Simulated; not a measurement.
# C₂H₃ISi: a spread of methods and bases

Aim: run C₂H₃ISi under a spread of inputs, and see what each costs and gives.

Method: the settings change from run to run; program: unnamed code, Gaussian basis.

## (1) The molecule

An earlier PBE0-D4 in a triple-zeta def2 set relaxation fixed the geometry. I takes a core potential in def2 sets; no spin-orbit term is included.

SMILES `IC1=C[SiH2]1`, 7 atoms, charge 0, spin multiplicity 1.

Atoms are counted from 1 here; the program's logs count them from 0.

Bond lengths: I1–C2 2.062 Å, C2–C3 1.325 Å, C2–Si4 1.807 Å, C3–Si4 1.820 Å, C3–H5 1.082 Å, Si4–H6 1.481 Å, Si4–H7 1.481 Å. Angles: I1–C2–C3 135.5°, I1–C2–Si4 155.4°, C3–C2–Si4 69.1°, C2–C3–Si4 68.1°, C2–C3–H5 137.4°, Si4–C3–H5 154.5°, C2–Si4–C3 42.9°, C2–Si4–H6 121.4°, C2–Si4–H7 121.4°, C3–Si4–H6 121.5°, C3–Si4–H7 121.5°, H6–Si4–H7 111.9°.

## (2) PBE0/def2-TZVPP

This run has coordinates scaled by 1.25, density fitting with def2-universal-jkfit, a grid of angular degree 11.

Input file in.yaml:

```yaml
crystal:
  periodic: [false, false, false]
  atoms:
    - {symbol: I, position_ang: [-2.135712, -2.921213, 0.444443]}
    - {symbol: C, position_ang: [-0.567074, -0.896377, 0.151495]}
    - {symbol: C, position_ang: [1.019858, -0.570166, 0.497695]}
    - {symbol: Si, position_ang: [-0.020949, 1.205362, -0.471971]}
    - {symbol: H, position_ang: [2.071878, -1.216891, 1.049385]}
    - {symbol: H, position_ang: [-0.554176, 2.674159, 0.521088]}
    - {symbol: H, position_ang: [0.262798, 1.640125, -2.249136]}
basis:
  gaussian: {orbitals: def2-TZVPP, fitting: {mean_field: def2-universal-jkfit}, final_grid: {core_spheres: 5, valence_spheres: 4, degree: 11}}
hamiltonian: {xc: {name: PBE0}}
output: {forces: true}
```

The run is started by

```
> dft run in.yaml --threads 2 --pin off --events-out ev --progress --plain --max-ram 4352MiB
```

What it wrote:

```text
Functional definition: PBE0
  name "PBE0"
  cite "Adamo & Barone, J. Chem. Phys. 110, 6158 (1999) doi:10.1063/1.478522"
  cite "Perdew, Burke & Ernzerhof, Phys. Rev. Lett. 77, 3865 (1996) doi:10.1103/PhysRevLett.77.3865"
  parent pbe
  parameter a = 0.25
  parameter kappa = 0.804
  parameter beta = 0.06672455060314922
  exchange = (1 - a)*pbe_x(kappa = kappa, mu = beta*pi^2/3) + a*exact_x
  correlation = pbe_c(beta = beta)
550 factors; integrals over basis functions are off by at most 1.3e0 eV
mean field evaluation 1: about -18083.5029 eV, gradient 3.7e1 eV
mean field evaluation 2: about -18058.4510 eV, gradient 9.1e1 eV
mean field evaluation 4: about -18087.0999 eV, gradient 1.5e1 eV
mean field evaluation 8: about -18087.7035 eV, gradient 7.9e-2 eV
mean field evaluation 16: about -18087.7072 eV, gradient 3.4e-4 eV
mean field -18087.70724343 eV, -664.7109809077 hartree, gradient 3.1e-5 eV, S^2 0.000000; 0 other end points of the search recorded, 0 dependent functions left out
the calculation of the forces begins
reference -18087.70726785 eV, -664.7109818051 hartree; 27, 27 occupied and 169, 169 virtual orbitals, 550 factors
Total energy: -18087.70726785 eV, -664.7109818051 hartree
Atom 0 at    -2.135712    -2.921213     0.444443 Å, force     1.598225     1.993535    -0.272474 eV/Å
Atom 1 at    -0.567074    -0.896377     0.151495 Å, force     6.747682     2.610471     1.014942 eV/Å
Atom 2 at     1.019858    -0.570166     0.497695 Å, force    -5.540474    -1.457908    -1.089262 eV/Å
Atom 3 at    -0.020949     1.205362    -0.471971 Å, force     0.186909    -2.214429     0.881695 eV/Å
Atom 4 at     2.071878    -1.216891     1.049385 Å, force    -3.431898     2.179936    -1.825997 eV/Å
Atom 5 at    -0.554176     2.674159     0.521088 Å, force     0.904016    -2.421856    -1.674638 eV/Å
Atom 6 at     0.262798     1.640125    -2.249136 Å, force    -0.464461    -0.689750     2.965734 eV/Å
Dipole moment:     0.395318     0.632021    -0.119313 e Å
```

It took 2.1 s on 2 threads of Arm Neoverse V1, shared host.

Largest force 7.306 eV/Å, dipole 3.63 D.

## (3) CAM-B3LYP/x2c-TZVPPall

Options: high accuracy.

Input file in.yaml:

```yaml
crystal:
  periodic: [false, false, false]
  atoms:
    - {symbol: I, position_ang: [-1.708569, -2.336970, 0.355554]}
    - {symbol: C, position_ang: [-0.453659, -0.717101, 0.121196]}
    - {symbol: C, position_ang: [0.815887, -0.456133, 0.398156]}
    - {symbol: Si, position_ang: [-0.016759, 0.964290, -0.377576]}
    - {symbol: H, position_ang: [1.657502, -0.973513, 0.839508]}
    - {symbol: H, position_ang: [-0.443341, 2.139327, 0.416871]}
    - {symbol: H, position_ang: [0.210238, 1.312100, -1.799309]}
basis:
  gaussian: {orbitals: x2c-TZVPPall}
hamiltonian: {xc: {name: CAM-B3LYP}}
accuracy: high
```

The command is unchanged.

What it wrote:

```text
Functional definition: CAM-B3LYP
  name "CAM-B3LYP"
  cite "Yanai, Tew & Handy, Chem. Phys. Lett. 393, 51 (2004) doi:10.1016/j.cplett.2004.06.011"
  cite "Iikura, Tsuneda, Yanai & Hirao, J. Chem. Phys. 115, 3540 (2001) doi:10.1063/1.1383587"
  cite "Becke, Phys. Rev. A 38, 3098 (1988) doi:10.1103/PhysRevA.38.3098"
  cite "Lee, Yang & Parr, Phys. Rev. B 37, 785 (1988) doi:10.1103/PhysRevB.37.785"
  cite "Vosko, Wilk & Nusair, Can. J. Phys. 58, 1200 (1980) doi:10.1139/p80-159"
  parameter alpha = 0.19
  parameter beta = 0.46
  parameter omega = 0.33/bohr
  parameter ac = 0.81
  # Exact exchange under (alpha + beta erf(omega r))/r, Becke's under what is left of 1/r.
  exchange = (1 - alpha - beta)*b88_x + beta*b88_x_sr(omega) + alpha*exact_x + beta*exact_x_lr(omega)
  correlation = (1 - ac)*vwn5_c + ac*lyp_c
3488 factors; integrals over basis functions are off by at most 2.3e-8 eV
543 factors; integrals over basis functions are off by at most 1.8e-9 eV
mean field evaluation 1: about -203650.5636 eV, gradient 5.1e1 eV
mean field evaluation 2: about -203647.0558 eV, gradient 6.1e1 eV
mean field evaluation 4: about -203656.5028 eV, gradient 4.0e0 eV
mean field evaluation 8: about -203656.6414 eV, gradient 2.4e-1 eV
mean field evaluation 16: about -203656.6418 eV, gradient 1.3e-4 eV
mean field -203656.64176091 eV, -7484.2435412837 hartree, gradient 4.7e-8 eV, S^2 0.000000; 0 other end points of the search recorded, 0 dependent functions left out
reference -203656.64178067 eV, -7484.2435420099 hartree; 41, 41 occupied and 165, 165 virtual orbitals, 3488 factors
Total energy: -203656.64178067 eV, -7484.2435420099 hartree
Relativity: scalar
```

Wall time 23 s (2 threads of Arm Neoverse V1, shared host); peak memory 1.4 GiB.

## (4) PBE0/def2-SVPD

Options: charge +1, multiplicity 2, D3(BJ) dispersion.

Edit in.yaml of step 3 so:

```diff
@@ -11,4 +11,5 @@
 basis:
-  gaussian: {orbitals: x2c-TZVPPall}
-hamiltonian: {xc: {name: CAM-B3LYP}}
-accuracy: high
+  gaussian: {orbitals: def2-SVPD}
+total_charge: 1
+magnetization: {spin_polarized: true, initial_magnetization: 1}
+hamiltonian: {xc: {name: PBE0}, dispersion: d3bj}
```

Same command.

What it wrote:

```text
Functional definition: PBE0
  name "PBE0"
  cite "Adamo & Barone, J. Chem. Phys. 110, 6158 (1999) doi:10.1063/1.478522"
  cite "Perdew, Burke & Ernzerhof, Phys. Rev. Lett. 77, 3865 (1996) doi:10.1103/PhysRevLett.77.3865"
  parent pbe
  parameter a = 0.25
  parameter kappa = 0.804
  parameter beta = 0.06672455060314922
  exchange = (1 - a)*pbe_x(kappa = kappa, mu = beta*pi^2/3) + a*exact_x
  correlation = pbe_c(beta = beta)
1224 factors; their error is unknown
mean field evaluation 1: about -18058.8944 eV, gradient 6.2e1 eV
mean field evaluation 2: about -17929.5262 eV, gradient 1.3e2 eV
mean field evaluation 4: about -18078.9898 eV, gradient 1.3e1 eV
mean field evaluation 8: about -18080.2473 eV, gradient 3.4e-1 eV
mean field evaluation 16: about -18080.4343 eV, gradient 3.5e-3 eV
mean field evaluation 32: about -18080.4343 eV, gradient 7.0e-5 eV
mean field evaluation 64: about -18080.3501 eV, gradient 2.8e0 eV
mean field -18080.43428437 eV, -664.4437045921 hartree, gradient 1.7e-6 eV, S^2 0.754751; 5 other end points of the search recorded, 0 dependent functions left out
reference -18080.43431480 eV, -664.4437057105 hartree; 27, 26 occupied and 96, 97 virtual orbitals, 1224 factors
Total energy: -18080.60405934 eV, -664.4499437073 hartree
```

It took 21 s on 2 threads of Arm Neoverse V1, shared host; peak memory 0.59 GiB.

⟨S²⟩ 0.755.

## (5) LC-wPBE/def2-mTZVPP

Options: finite nuclei.

Edit in.yaml of step 4 so:

```diff
@@ -11,5 +11,4 @@
 basis:
-  gaussian: {orbitals: def2-SVPD}
-total_charge: 1
-magnetization: {spin_polarized: true, initial_magnetization: 1}
-hamiltonian: {xc: {name: PBE0}, dispersion: d3bj}
+  gaussian: {orbitals: def2-mTZVPP, nuclear_model: gaussian}
+hamiltonian: {xc: {name: LC-wPBE}}
+output: {forces: true}
```

Same command.

What it wrote:

```text
Functional definition: LC-wPBE
  name "LC-wPBE"
  cite "Vydrov & Scuseria, J. Chem. Phys. 125, 234109 (2006) doi:10.1063/1.2409292"
  cite "Heyd & Scuseria, J. Chem. Phys. 120, 7274 (2004) doi:10.1063/1.1668634"
  cite "Ernzerhof & Perdew, J. Chem. Phys. 109, 3313 (1998) doi:10.1063/1.476928"
  cite "Perdew, Burke & Ernzerhof, Phys. Rev. Lett. 77, 3865 (1996) doi:10.1103/PhysRevLett.77.3865"
  parent pbe
  parameter omega = 0.4/bohr
  exchange = pbe_x_sr(omega) + exact_x_lr(omega)
  correlation = pbe_c
1099 factors; their error is unknown
393 factors; integrals over basis functions are off by at most 3.5e-5 eV
mean field evaluation 1: about -18091.1803 eV, gradient 3.6e1 eV
mean field evaluation 2: about -18092.1505 eV, gradient 2.9e1 eV
mean field evaluation 4: about -18094.2578 eV, gradient 9.9e-1 eV
mean field evaluation 8: about -18094.2659 eV, gradient 5.7e-2 eV
mean field evaluation 16: about -18094.2440 eV, gradient 6.2e-5 eV
mean field -18094.24396558 eV, -664.9512010162 hartree, gradient 6.2e-5 eV, S^2 0.000000; 0 other end points of the search recorded, 0 dependent functions left out
the calculation of the forces begins
reference -18094.24396559 eV, -664.9512010164 hartree; 27, 27 occupied and 89, 89 virtual orbitals, 1099 factors
Total energy: -18094.24396559 eV, -664.9512010164 hartree
Atom 0 at    -1.708569    -2.336970     0.355554 Å, force     0.088031     0.100065    -0.011227 eV/Å
Atom 1 at    -0.453659    -0.717101     0.121196 Å, force     0.224663     0.123670     0.019620 eV/Å
Atom 2 at     0.815887    -0.456133     0.398156 Å, force    -0.290259     0.093133    -0.119919 eV/Å
Atom 3 at    -0.016759     0.964290    -0.377576 Å, force     0.008642    -0.192848     0.074618 eV/Å
Atom 4 at     1.657502    -0.973513     0.839508 Å, force    -0.047523    -0.010187    -0.010395 eV/Å
Atom 5 at    -0.443341     2.139327     0.416871 Å, force     0.028675    -0.082808    -0.045680 eV/Å
Atom 6 at     0.210238     1.312100    -1.799309 Å, force    -0.012229    -0.031025     0.092983 eV/Å
Dipole moment:     0.186301     0.203807    -0.021135 e Å
```

Wall time 2.4 s (2 threads of Arm Neoverse V1, shared host).

Largest force 0.328 eV/Å, dipole 1.33 D.

## (6) B3LYP5/def2-TZVP

This run has relativity set to scalar.

Edit in.yaml of step 5 so:

```diff
@@ -11,4 +11,4 @@
 basis:
-  gaussian: {orbitals: def2-mTZVPP, nuclear_model: gaussian}
-hamiltonian: {xc: {name: LC-wPBE}}
+  gaussian: {orbitals: def2-TZVP}
+hamiltonian: {xc: {name: B3LYP5}, pseudopotentials: {relativity: scalar}}
 output: {forces: true}
```

Launched as before.

What it wrote:

```text
Functional definition: B3LYP5
  name "B3LYP5"
  cite "Stephens, Devlin, Chabalowski & Frisch, J. Phys. Chem. 98, 11623 (1994) doi:10.1021/j100096a001"
  cite "Becke, Phys. Rev. A 38, 3098 (1988) doi:10.1103/PhysRevA.38.3098"
  cite "Lee, Yang & Parr, Phys. Rev. B 37, 785 (1988) doi:10.1103/PhysRevB.37.785"
  cite "Vosko, Wilk & Nusair, Can. J. Phys. 58, 1200 (1980) doi:10.1139/p80-159"
  parameter a0 = 0.2
  parameter ax = 0.72
  parameter ac = 0.81
  exchange = (1 - a0 - ax)*slater_x + ax*b88_x + a0*exact_x
  correlation = (1 - ac)*vwn5_c + ac*lyp_c
1164 factors; their error is unknown
mean field evaluation 1: about -18100.4071 eV, gradient 7.3e1 eV
mean field evaluation 2: about -18059.9583 eV, gradient 1.3e2 eV
mean field evaluation 4: about -18113.2983 eV, gradient 1.0e1 eV
mean field evaluation 8: about -18113.4545 eV, gradient 1.0e-1 eV
mean field evaluation 16: about -18113.7000 eV, gradient 4.4e-3 eV
mean field -18113.70000390 eV, -665.6661972367 hartree, gradient 3.7e-5 eV, S^2 0.000000; 0 other end points of the search recorded, 0 dependent functions left out
the calculation of the forces begins
reference -18113.70025271 eV, -665.6662063800 hartree; 27, 27 occupied and 140, 140 virtual orbitals, 1164 factors
Total energy: -18113.70025271 eV, -665.6662063800 hartree
Relativity: scalar
Atom 0 at    -1.708569    -2.336970     0.355554 Å, force    -0.258637    -0.328544     0.046470 eV/Å
Atom 1 at    -0.453659    -0.717101     0.121196 Å, force     0.221350     0.204132    -0.011320 eV/Å
Atom 2 at     0.815887    -0.456133     0.398156 Å, force     0.066942    -0.052521     0.039760 eV/Å
Atom 3 at    -0.016759     0.964290    -0.377576 Å, force    -0.011519     0.232064    -0.089932 eV/Å
Atom 4 at     1.657502    -0.973513     0.839508 Å, force    -0.028063     0.011318    -0.012674 eV/Å
Atom 5 at    -0.443341     2.139327     0.416871 Å, force     0.026798    -0.060871    -0.060186 eV/Å
Atom 6 at     0.210238     1.312100    -1.799309 Å, force    -0.016871    -0.005578     0.087882 eV/Å
Dipole moment:     0.183343     0.186818    -0.015664 e Å
```

It took 4.2 s on 2 threads of Arm Neoverse V1, shared host.

Largest force 0.421 eV/Å, dipole 1.26 D.

## (7) r2SCAN0/x2c-TZVPPall

Options: charge -1, multiplicity 2, restricted open-shell orbitals, a grid of angular degree 47.

Edit in.yaml of step 6 so:

```diff
@@ -11,4 +11,6 @@
 basis:
-  gaussian: {orbitals: def2-TZVP}
-hamiltonian: {xc: {name: B3LYP5}, pseudopotentials: {relativity: scalar}}
+  gaussian: {orbitals: x2c-TZVPPall, final_grid: {core_spheres: 20, valence_spheres: 16, degree: 47}}
+total_charge: -1
+magnetization: {spin_polarized: false, initial_magnetization: 1}
+hamiltonian: {xc: {name: r2SCAN0}}
 output: {forces: true}
```

Same command.

What it wrote:

```text
Functional definition: r2SCAN0
  name "r2SCAN0"
  cite "Bursch, Neugebauer, Ehlert & Grimme, J. Chem. Phys. 156, 134105 (2022) doi:10.1063/5.0086040"
  cite "Furness, Kaplan, Ning, Perdew & Sun, J. Phys. Chem. Lett. 11, 8208 (2020) doi:10.1021/acs.jpclett.0c02405"
  cite "Furness, Kaplan, Ning, Perdew & Sun, J. Phys. Chem. Lett. 11, 9248 (2020) doi:10.1021/acs.jpclett.0c03077"
  parent r2scan
  parameter a = 0.25
  parameter k0 = 0.174
  parameter k1 = 0.065
  parameter a1 = 4.9479
  exchange = (1 - a)*r2scan_x(k0 = k0, k1 = k1, a1 = a1) + a*exact_x
  correlation = r2scan_c
1446 factors; their error is unknown
mean field evaluation 1: about -203637.6729 eV, gradient 4.7e1 eV
mean field evaluation 2: about -203622.7667 eV, gradient 8.3e1 eV
mean field evaluation 4: about -203643.8943 eV, gradient 4.8e0 eV
mean field evaluation 8: about -203643.9323 eV, gradient 2.5e-1 eV
mean field evaluation 16: about -203644.1951 eV, gradient 3.7e-3 eV
mean field evaluation 32: about -203644.1951 eV, gradient 2.3e-5 eV
mean field -203644.19512106 eV, -7483.7861357056 hartree, gradient 2.3e-5 eV, S^2 0.750000; 6 other end points of the search recorded, 0 dependent functions left out
the calculation of the forces begins
reference -203644.19513097 eV, -7483.7861360699 hartree; 42, 41 occupied and 164, 165 virtual orbitals, 1446 factors
Total energy: -203644.19513097 eV, -7483.7861360699 hartree
Relativity: scalar
Atom 0 at    -1.708569    -2.336970     0.355554 Å, force    -2.118179    -2.982065     0.487938 eV/Å
Atom 1 at    -0.453659    -0.717101     0.121196 Å, force     1.733070     1.649119    -0.103852 eV/Å
Atom 2 at     0.815887    -0.456133     0.398156 Å, force    -0.032636    -0.055955     0.011584 eV/Å
Atom 3 at    -0.016759     0.964290    -0.377576 Å, force     0.467638     1.267131    -0.335284 eV/Å
Atom 4 at     1.657502    -0.973513     0.839508 Å, force    -0.060568    -0.008616    -0.014865 eV/Å
Atom 5 at    -0.443341     2.139327     0.416871 Å, force     0.010875     0.058208    -0.041465 eV/Å
Atom 6 at     0.210238     1.312100    -1.799309 Å, force    -0.000201     0.072178    -0.004056 eV/Å
Dipole moment:    -0.252513    -0.829911     0.235311 e Å
```

Run time: 48 s. Hardware: 2 threads of Arm Neoverse V1, shared host; peak memory 1.1 GiB.

Largest force 3.690 eV/Å.

## (8) BHLYP/def2-SVPD

Set apart from the defaults: high accuracy.

Edit in.yaml of step 7 so:

```diff
@@ -11,6 +11,4 @@
 basis:
-  gaussian: {orbitals: x2c-TZVPPall, final_grid: {core_spheres: 20, valence_spheres: 16, degree: 47}}
-total_charge: -1
-magnetization: {spin_polarized: false, initial_magnetization: 1}
-hamiltonian: {xc: {name: r2SCAN0}}
-output: {forces: true}
+  gaussian: {orbitals: def2-SVPD}
+hamiltonian: {xc: {name: BHLYP}}
+accuracy: high
```

Same command.

What it wrote:

```text
Functional definition: BHLYP
  name "BHLYP"
  cite "Becke, J. Chem. Phys. 98, 1372 (1993) doi:10.1063/1.464304"
  cite "Becke, Phys. Rev. A 38, 3098 (1988) doi:10.1103/PhysRevA.38.3098"
  cite "Lee, Yang & Parr, Phys. Rev. B 37, 785 (1988) doi:10.1103/PhysRevB.37.785"
  parameter a = 0.5
  exchange = (1 - a)*b88_x + a*exact_x
  correlation = lyp_c
2560 factors; integrals over basis functions are off by at most 3.9e-9 eV
mean field evaluation 1: about -18088.8209 eV, gradient 3.6e1 eV
mean field evaluation 2: about -18087.8190 eV, gradient 3.9e1 eV
mean field evaluation 4: about -18092.1221 eV, gradient 1.7e0 eV
mean field evaluation 8: about -18092.3875 eV, gradient 2.0e-1 eV
mean field evaluation 16: about -18092.3877 eV, gradient 3.8e-5 eV
mean field -18092.38770141 eV, -664.8829845661 hartree, gradient 1.2e-8 eV, S^2 0.000000; 0 other end points of the search recorded, 0 dependent functions left out
reference -18092.38773094 eV, -664.8829856512 hartree; 27, 27 occupied and 96, 96 virtual orbitals, 2560 factors
Total energy: -18092.38773094 eV, -664.8829856512 hartree
```

It took 12 s on 2 threads of Arm Neoverse V1, shared host; peak memory 0.56 GiB.

## (9) RPA/ANO-RCC-VTZP

Options: a grid of angular degree 23.

Edit in.yaml of step 8 so:

```diff
@@ -11,4 +11,4 @@
 basis:
-  gaussian: {orbitals: def2-SVPD}
-hamiltonian: {xc: {name: BHLYP}}
-accuracy: high
+  gaussian: {orbitals: ANO-RCC-VTZP, final_grid: {core_spheres: 8, valence_spheres: 7, degree: 23}}
+hamiltonian: {xc: {name: HF}}
+correlation: {method: rpa}
```

The command is unchanged.

What it wrote:

```text
Functional definition: HF
  name "HF"
  cite "Fock, Z. Phys. 61, 126 (1930) doi:10.1007/BF01340294"
  parent pbe
  exchange = exact_x
  correlation = 0
1375 factors; integrals over basis functions are off by at most 1.3e-3 eV
mean field evaluation 1: about -203530.1530 eV, gradient 2.7e1 eV
mean field evaluation 2: about -203530.2543 eV, gradient 2.7e1 eV
mean field evaluation 4: about -203532.4463 eV, gradient 3.8e0 eV
mean field evaluation 8: about -203532.5145 eV, gradient 1.4e-1 eV
mean field -203532.51477246 eV, -7479.6819585942 hartree, gradient 4.9e-6 eV, S^2 0.000000; 0 other end points of the search recorded, 0 dependent functions left out
25 core orbitals not correlated: weight in the atoms' cores, before any rotation towards them, 1.000 or more for the frozen orbitals, at most 0.000 for the correlated occupied ones
reference -203532.51477246 eV, -7479.6819585942 hartree; 16, 16 occupied and 163, 163 virtual orbitals, 1375 factors
Total energy: -203562.47021863 eV, -7480.7828009368 hartree
Relativity: scalar
```

It took 20 s on 2 threads of Arm Neoverse V1, shared host; peak memory 0.6 GiB.

## (10) The runs in one table

| level | charge | multiplicity | geometry | functions | energy (eV) | time |
| --- | --- | --- | --- | --- | --- | --- |
| PBE0/def2-TZVPP | 0 | 1 | scaled | 196 | -18087.707 | 2.1 s |
| CAM-B3LYP/x2c-TZVPPall | 0 | 1 | relaxed | 206 | -203656.642 | 23 s |
| PBE0/def2-SVPD | 1 | 2 | relaxed | 123 | -18080.604 | 21 s |
| LC-wPBE/def2-mTZVPP | 0 | 1 | relaxed | 116 | -18094.244 | 2.4 s |
| B3LYP5/def2-TZVP | 0 | 1 | relaxed | 167 | -18113.700 | 4.2 s |
| r2SCAN0/x2c-TZVPPall | -1 | 2 | relaxed | 206 | -203644.195 | 48 s |
| BHLYP/def2-SVPD | 0 | 1 | relaxed | 123 | -18092.388 | 12 s |
| RPA/ANO-RCC-VTZP | 0 | 1 | relaxed | 204 | -203562.470 | 20 s |

## (11) What came out

| quantity | value |
| --- | --- |
| runs | 8 |
| quickest | PBE0/def2-TZVPP, 2.1 s |
| slowest | r2SCAN0/x2c-TZVPPall, 48 s |
| spread of total energies, same state and geometry | 185564.3 eV |
| dipole, same state and geometry | 1.26 to 1.33 D |

What this shows: r2SCAN0/x2c-TZVPPall took 22 times as long as PBE0/def2-TZVPP. The jobs differ in tasks and options as well as level. The totals spread over 185564 eV; they can't be compared across methods or bases. Some of these runs are scalar-relativistic and others not, which shifts the totals of all-electron atoms past neon by eV; core potentials, where a basis has them, take the core out of the total altogether. At the PBE0-D4/def2-TZVP geometry and in the same state, runs without warnings or point charges leave forces up to 0.42 eV/Å (B3LYP5/def2-TZVP), against 7.3 eV/Å where the atoms were moved.
